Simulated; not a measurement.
# Ti: candidate structures, part 3 of 3

Aim: relax 3 candidate structures of Ti by the same steps and rank them by energy.

DFT PBE, scalar-relativistic, plane waves, PAW. Earlier steps stand in the parts before.

## (10) The relaxation (candidate C)

input.yaml

```yaml
crystal:
  lattice:
    - [-1.641, 1.641, 1.641]
    - [1.641, -1.641, 1.641]
    - [1.641, 1.641, -1.641]
  atoms:
    - { symbol: Ti, position: [0.0, 0.0, 0.0] }
basis:
  ecutwfc: 420
kpoints:
  mp_grid: { grid: [24, 24, 24] }
hamiltonian:
  xc: pbe
scf:
  occupations: { method: gaussian, width: 0.1 }
output:
  forces: true
  stress: true
  eigenvalues: true
relax:
  adjacent_minimum: "off"
  f_tol: 0.01
  max_steps: 80
  cell: { stress_tol: 0.05 }
```

Log:

```text
Warning: RAYON_NUM_THREADS=1 ignored (pool sized by the plan → 1); use --threads N
Engine: dft, x86_64-unknown-linux-gnu
Pseudopotentials: kind: paw
Pseudopotential: Ti, paw, valence charge 12, recommended cutoff 420 eV (normal), Ti.paw
Functional definition: PBE
  parameter kappa = 0.804
  parameter beta = 0.06672455060314922
  exchange = pbe_x(kappa = kappa, mu = beta*pi^2/3)
  correlation = pbe_c(beta = beta)
Crystal: 1 atoms, lattice volume = 17.676 Å³
Basis set: ecut = 420 eV, 369 PW (Γ), exchange–correlation on 40×40×40 points (8 copies of the dense FFT grid, shifted against one another)
Bands: 10, of which v1, the nominal top of the filled ones, is band 6 counted from 1 (5 counted from 0)
Symmetry: 48 space group operations
Space group: Im-3m (ITA 229), of the structure as read, at distance tolerance 2.6e-5 Å
k-points: 413 of 13824
Non-local potential: Ti, projectors of the file, l = 0: 3, l = 1: 2, l = 2: 3, l = 3: 1
PAW form: soft (Blöchl's): semilocal exchange-correlation on the pseudo side does not see the compensation charge
PAW one-centre angular grid: Ti, 590 points (default); XC on 64 Gauss nodes
Initial density: superposition of atomic densities (neutral atoms: chi_scale 0, normalization atom), corrected by the library's trained network
Initial wavefunctions: pseudopotential atomic-orbital guess
Functional: x = pbe(κ = 0.804, μ = 0.2195149727645171), c = pbe(β = 0.06672455060314922)
SCF iter   1: F=—  HF=-2499.558342 eV  |F-HF|=—  |Δ(HF+E_count)|=         —  Δρ=2.21e-3  dr2=7.94e-4  ethr=1.77e-3  ⟨swp⟩=4.4  Hψ=21926  notcnv=0
preconditioner: auto → none  [metal: Δε(μ)=0.010 eV  Ē_g=4.043 eV  σ=0.100 eV  W_gap=0.06  n_scr=0 (ndim 8)  ℏωp=17.7 eV  f_vac=0.000  D(μ)=2.31/eV (n_scr^D=42)]
SCF iter   2: F=—  HF=-2499.558080 eV  |F-HF|=—  |Δ(HF+E_count)|=   2.61e-4  Δρ=1.17e-3  dr2=1.16e-4  ethr=6.62e-6  ⟨swp⟩=1.9  Hψ=9401  notcnv=0
SCF iter   3: F=—  HF=-2499.558066 eV  |F-HF|=—  |Δ(HF+E_count)|=   1.44e-5  Δρ=4.86e-4  dr2=1.22e-5  ethr=9.67e-7  ⟨swp⟩=2.3  Hψ=6267  notcnv=0
SCF iter   4: F=—  HF=-2499.558086 eV  |F-HF|=—  |Δ(HF+E_count)|=   2.03e-5  Δρ=8.31e-5  dr2=4.60e-7  ethr=1.02e-7  ⟨swp⟩=2.5  Hψ=5987  notcnv=0
iter 5 did not close the SCF: its close was put off for the readings that it lacked (scf_convergence_deferred on its scf_iter line)
SCF iter   5: F=-2499.558087 eV  HF=-2499.558087 eV  |F-HF|=4.14e-9  |Δ(HF+E_count)|=   5.81e-7  Δρ=7.68e-6  dr2=8.81e-9  ethr=3.83e-9  ⟨swp⟩=2.0  Hψ=4945  notcnv=0
SCF iter   6: F=-2499.558087 eV  HF=-2499.558087 eV  |F-HF|=2.19e-10  |Δ(HF+E_count)|=  4.55e-13  Δρ=1.33e-6  dr2=3.45e-10  ethr=7.34e-11  ⟨swp⟩=2.1  Hψ=12914  notcnv=0
SCF 1 converged in 6 iterations: F = -2499.558087 eV  dr2 = 3.45e-10
relax step   1: F+E_penalty+E_count = -2499.55808697 eV  Δ(F+E_penalty+E_count) = +0.000e0 eV  max|allowed force component| = 0.000e0 eV/Å  Δτ_max = 0.0000 Å  P = -2.504 GPa  Ω = 17.676 Å³  (6 SCF iters, dr2 threshold 1.00e-7 eV, accepted)
Crystal: 1 atoms, lattice volume = 16.874 Å³
Basis set: ecut = 420 eV, 321 PW (Γ), exchange–correlation on 40×40×40 points (8 copies of the dense FFT grid, shifted against one another)
Initial density: handed on by an earlier stage of this run
Initial wavefunctions: those handed on with the density
iter 1 solved again at ethr=1.85e-6 eV; its pass at ethr=3.10e-3 eV (dr2=2.23e-4 eV) is discarded
SCF iter   1: F=—  HF=-2499.558797 eV  |F-HF|=—  |Δ(HF+E_count)|=         —  Δρ=1.07e-3  dr2=2.17e-4  ethr=1.85e-6  ⟨swp⟩=2.0  Hψ=28128  notcnv=0
preconditioner: auto → none  [metal: Δε(μ)=0.001 eV  Ē_g=4.258 eV  σ=0.100 eV  W_gap=0.01  n_scr=0 (ndim 8)  ℏωp=18.1 eV  f_vac=0.000  D(μ)=2.16/eV (n_scr^D=42)]
SCF iter   2: F=—  HF=-2499.558798 eV  |F-HF|=—  |Δ(HF+E_count)|=   3.62e-7  Δρ=6.47e-4  dr2=4.05e-5  ethr=1.81e-6  ⟨swp⟩=2.1  Hψ=6065  notcnv=0
SCF iter   3: F=—  HF=-2499.558806 eV  |F-HF|=—  |Δ(HF+E_count)|=   8.07e-6  Δρ=1.86e-4  dr2=2.07e-6  ethr=3.38e-7  ⟨swp⟩=2.8  Hψ=6743  notcnv=0
SCF iter   4: F=-2499.558818 eV  HF=-2499.558818 eV  |F-HF|=6.46e-9  |Δ(HF+E_count)|=   1.18e-5  Δρ=2.09e-5  dr2=6.91e-8  ethr=8.33e-10  ⟨swp⟩=3.5  Hψ=20111  notcnv=0
SCF 2 converged in 4 iterations: F = -2499.558818 eV  dr2 = 6.91e-8
relax step   2: F+E_penalty+E_count = -2499.55881759 eV  Δ(F+E_penalty+E_count) = -7.306e-4 eV  max|allowed force component| = 0.000e0 eV/Å  Δτ_max = 0.0000 Å  P = +2.407 GPa  Ω = 16.874 Å³  energy of the carried Pulay correction = +7.096e-5 eV  (4 SCF iters, dr2 threshold 1.00e-7 eV, accepted)
Crystal: 1 atoms, lattice volume = 17.258 Å³
iter 1 solved again at ethr=3.49e-7 eV; its pass at ethr=3.10e-3 eV (dr2=4.19e-5 eV) is discarded
SCF iter   1: F=—  HF=-2499.561528 eV  |F-HF|=—  |Δ(HF+E_count)|=         —  Δρ=5.04e-4  dr2=5.02e-5  ethr=3.49e-7  ⟨swp⟩=2.0  Hψ=28068  notcnv=0
preconditioner: auto → none  [metal: Δε(μ)=0.006 eV  Ē_g=4.150 eV  σ=0.100 eV  W_gap=0.04  n_scr=0 (ndim 8)  ℏωp=17.9 eV  f_vac=0.000  D(μ)=2.23/eV (n_scr^D=42)]
SCF iter   2: F=—  HF=-2499.561531 eV  |F-HF|=—  |Δ(HF+E_count)|=   2.19e-6  Δρ=3.16e-4  dr2=1.00e-5  ethr=3.49e-7  ⟨swp⟩=2.3  Hψ=6218  notcnv=0
SCF iter   3: F=—  HF=-2499.561532 eV  |F-HF|=—  |Δ(HF+E_count)|=   1.97e-6  Δρ=8.94e-5  dr2=4.96e-7  ethr=8.35e-8  ⟨swp⟩=2.8  Hψ=6739  notcnv=0
SCF iter   4: F=-2499.561535 eV  HF=-2499.561535 eV  |F-HF|=3.60e-10  |Δ(HF+E_count)|=   2.73e-6  Δρ=1.04e-5  dr2=1.72e-8  ethr=8.33e-10  ⟨swp⟩=5.3  Hψ=18373  notcnv=0
SCF 3 converged in 4 iterations: F = -2499.561535 eV  dr2 = 1.72e-8
relax step   3: F+E_penalty+E_count = -2499.56153523 eV  Δ(F+E_penalty+E_count) = -2.718e-3 eV  max|allowed force component| = 0.000e0 eV/Å  Δτ_max = 0.0000 Å  P = -0.067 GPa  Ω = 17.258 Å³  energy of the carried Pulay correction = +3.660e-5 eV  (4 SCF iters, dr2 threshold 1.00e-7 eV, accepted)
Crystal: 1 atoms, lattice volume = 17.247 Å³
iter 1 solved again at ethr=6.99e-10 eV; its pass at ethr=3.10e-3 eV (dr2=8.39e-8 eV) is discarded
SCF iter   1: F=—  HF=-2499.561537 eV  |F-HF|=—  |Δ(HF+E_count)|=         —  Δρ=2.33e-5  dr2=1.08e-7  ethr=6.99e-10  ⟨swp⟩=2.0  Hψ=26699  notcnv=0
preconditioner: auto → none  [metal: Δε(μ)=0.009 eV  Ē_g=4.157 eV  σ=0.100 eV  W_gap=0.05  n_scr=0 (ndim 8)  ℏωp=17.9 eV  f_vac=0.000  D(μ)=2.23/eV (n_scr^D=42)]
SCF iter   2: F=-2499.561539 eV  HF=-2499.561539 eV  |F-HF|=9.70e-9  |Δ(HF+E_count)|=   1.20e-6  Δρ=9.81e-6  dr2=9.15e-9  ethr=9.49e-11  ⟨swp⟩=3.0  Hψ=15942  notcnv=0
SCF 4 converged in 2 iterations: F = -2499.561539 eV  dr2 = 9.15e-9
relax step   4: F+E_penalty+E_count = -2499.56153852 eV  Δ(F+E_penalty+E_count) = -3.283e-6 eV  max|allowed force component| = 0.000e0 eV/Å  Δτ_max = 0.0000 Å  P = +0.000 GPa  Ω = 17.247 Å³  energy of the carried Pulay correction = +3.758e-5 eV  (2 SCF iters, dr2 threshold 1.14e-8 eV, accepted)
Initial wavefunctions: pseudopotential atomic-orbital guess (no wavefunctions were taken with the density)
iter 1 solved again at ethr=5.54e-8 eV; its pass at ethr=3.10e-3 eV (dr2=6.65e-6 eV) is discarded
SCF iter   1: F=—  HF=-2499.561494 eV  |F-HF|=—  |Δ(HF+E_count)|=         —  Δρ=2.97e-5  dr2=3.20e-8  ethr=5.54e-8  ⟨swp⟩=2.0  Hψ=30951  notcnv=0
SCF iter   2: F=—  HF=-2499.561494 eV  |F-HF|=—  |Δ(HF+E_count)|=   3.99e-7  Δρ=1.34e-5  dr2=9.64e-9  ethr=2.67e-10  ⟨swp⟩=2.0  Hψ=6570  notcnv=0
SCF iter   3: F=—  HF=-2499.561494 eV  |F-HF|=—  |Δ(HF+E_count)|=  2.02e-10  Δρ=6.33e-6  dr2=1.10e-9  ethr=8.03e-11  ⟨swp⟩=1.8  Hψ=4821  notcnv=0
SCF iter   4: F=—  HF=-2499.561494 eV  |F-HF|=—  |Δ(HF+E_count)|=  6.37e-10  Δρ=1.06e-6  dr2=5.71e-11  ethr=9.19e-12  ⟨swp⟩=2.0  Hψ=6554  notcnv=0
SCF iter   5: F=-2499.561494 eV  HF=-2499.561494 eV  |F-HF|=1.36e-12  |Δ(HF+E_count)|=  5.91e-11  Δρ=9.09e-8  dr2=1.55e-12  ethr=1.00e-12  ⟨swp⟩=4.7  Hψ=13907  notcnv=0
SCF 5 converged in 5 iterations: F = -2499.561494 eV  dr2 = 1.55e-12
relax step   5: F+E_penalty+E_count = -2499.56149447 eV  Δ(F+E_penalty+E_count) = +4.404e-5 eV  max|allowed force component| = 0.000e0 eV/Å  Δτ_max = 0.0000 Å  P = +0.006 GPa  Ω = 17.247 Å³  stress off target by 6.31e-3 GPa  SCF on the basis re-selected at this cell (its energy is not comparable with the rows above)  (5 SCF iters)
basis re-selected at this cell: Δ(F+E_penalty+E_count) = +4.404e-5 eV, ΔP = +0.006 GPa vs the last step (what re-selecting the basis moved, of the pressure what is left beyond the Pulay correction that the steps carried, after the strain that the cell walked since its last selection, with what the two solves' SCF thresholds leave and, on support functions, any second-order correction that the steps lacked; it is no measure of the basis error at this ecutwfc). This SCF's stress stands 6.31e-3 GPa from its target on what of the cell is left free (relax.cell.stress_tol is 5.00e-2 GPa) and its largest allowed force component is 0.00e0 eV/Å (relax.f_tol is 1.00e-2 eV/Å): within both
SCF converged after 5 iterations
Free energy (F): -2499.561494 eV
Harris-Foulkes:  -2499.561494 eV  (|F-HF|=1.36e-12)
Internal energy: -2499.550336 eV  (E = F + TS)
E sigma→0 (E₀):  -2499.555915 eV
Entropy (-TS):   -0.011159 eV (-11.159 meV/atom)
Fermi energy:    13.235969 eV
--- Per-component energies (eV) ---
  E_band       = -155.280196
  E_kinetic    = 272.828381
  E_local      = -809.548706  (includes V_loc(G=0)·N_el)
  E_nonlocal   = 8.418290
  E_hartree    = 333.105496
  E_xc         = -97.473002
  E_vxc        = -121.949716  (∫ρ·V_xc dr)
  E_paw        = -1047.801401  (= ΣΔE_a)
  E_vpaw       = -171.239601  (= ΣTr[D̂ρ^β])
  E_aug_tail   = 0.000119  (compensation charges beyond the density's cutoff)
  E_ewald      = -1159.079513
  E_smearing   = -0.011159  (= −TS)
  E_closure    = -0.000000  (closes the sum)
  Σ components = -2499.561494   (vs F -2499.561494, Δ=0.00e0)
--- Forces (eV/Å), atoms counted from 1 ---
  atom   1  Ti    -0.00000000    -0.00000000    -0.00000000
  max |Σ_I F_I| component: 5.44e-32 eV/Å
--- Stress (GPa, compression-positive) ---
        0.006314       0.000000       0.000000
        0.000000       0.006314      -0.000000
        0.000000       0.000000       0.006314
  P = ⅓ Tr σ = 0.0063 GPa (0.063 kbar)
--- Band table (eV; the first three rows and the last of 413) ---
  k-point 0: bands = ["-43.2373", "-19.1005", "-19.1005", "-19.1005", "7.2930", "14.2346", "14.2346", "14.2346", "16.0119", "16.0119"]
  k-point 1: bands = ["-43.2350", "-19.1128", "-19.1043", "-19.1006", "7.3530", "14.2068", "14.2277", "14.2784", "15.9781", "16.0135"]
  k-point 2: bands = ["-43.2282", "-19.1487", "-19.1153", "-19.1008", "7.5307", "14.1261", "14.2008", "14.4086", "15.8904", "16.0189"]
  k-point 412: bands = ["-43.0056", "-19.5745", "-19.5745", "-19.5745", "11.1053", "11.1053", "17.1997", "17.1997", "17.1997", "21.6596"]
--- Relaxed structure (4 steps of the walk, 4 accepted, 1 SCFs on fresh bases) ---
  F+E_penalty+E_count = -2499.56149447 eV   max|allowed force component| = 0.000e0 eV/Å   (the final SCF, on the basis selected at the relaxed cell)
  cell:  # Å, volume = 17.2470 Å³
    - [-1.6276123876793813, 1.6276123876793813, 1.6276123876793813]
    - [1.6276123876793813, -1.6276123876793813, 1.6276123876793813]
    - [1.6276123876793813, 1.6276123876793813, -1.6276123876793813]
  atoms:
    - { symbol: Ti, position: [0.0, 0.0, 0.0] }
```

Run time: 19 s. Hardware: 1 thread of an x86-64 CPU, shared host; peak memory 0.44 GiB.

Step by step:

```
step  energy from step 1 (eV/cell)  largest force component (eV/Å)  pressure (GPa)  volume (Å³)
   1                        0.0000                          0.0000           -2.50        17.68
   2                       -0.0007                          0.0000            2.41        16.87
   3                       -0.0034                          0.0000           -0.07        17.26
   4                       -0.0035                          0.0000            0.00        17.25
   5                       -0.0034                          0.0000            0.01        17.25
```

Step 1 is the start. Step 5 repeats the geometry before it on a plane-wave basis chosen anew for that cell, so its energy need not be comparable with the rows above.

Lengths and angles in the start's conventional setting:

|  | before | after | change |
| --- | --- | --- | --- |
| a (Å) | 3.282 | 3.255 | -0.8 % |
| b (Å) | 3.282 | 3.255 | -0.8 % |
| c (Å) | 3.282 | 3.255 | -0.8 % |
| volume (Å³/atom) | 17.68 | 17.25 | -2.4 % |
| shortest distance (Å) | 2.842 | 2.819 | -0.8 % |
| space group (0.01 Å) | Im-3m | Im-3m | same |

Forces and stress were held to the start's 48 operations: a distortion of lower symmetry was not tested.

## (11) Ranking

What follows sums up all 3 parts.

| candidate | start | space group at the end | atoms | volume (Å³/atom) | energy above the lowest (meV/atom) | gap on the mesh (eV) |
| --- | --- | --- | --- | --- | --- | --- |
| A | structure listed in a database for this formula (P6/mmm, No. 191) | P6/mmm | 3 | 17.14 | 0.0 | 0.00 |
| B | structure reported for this formula (Fm-3m, No. 225) | Fm-3m | 1 | 17.38 | 63.8 | 0.00 |
| C | structure reported for this formula (Im-3m, No. 229) | Im-3m | 1 | 17.25 | 116.4 | 0.00 |

What this shows: A (P6/mmm) is lowest, 64 meV/atom under B. The ranking holds among these candidates alone.
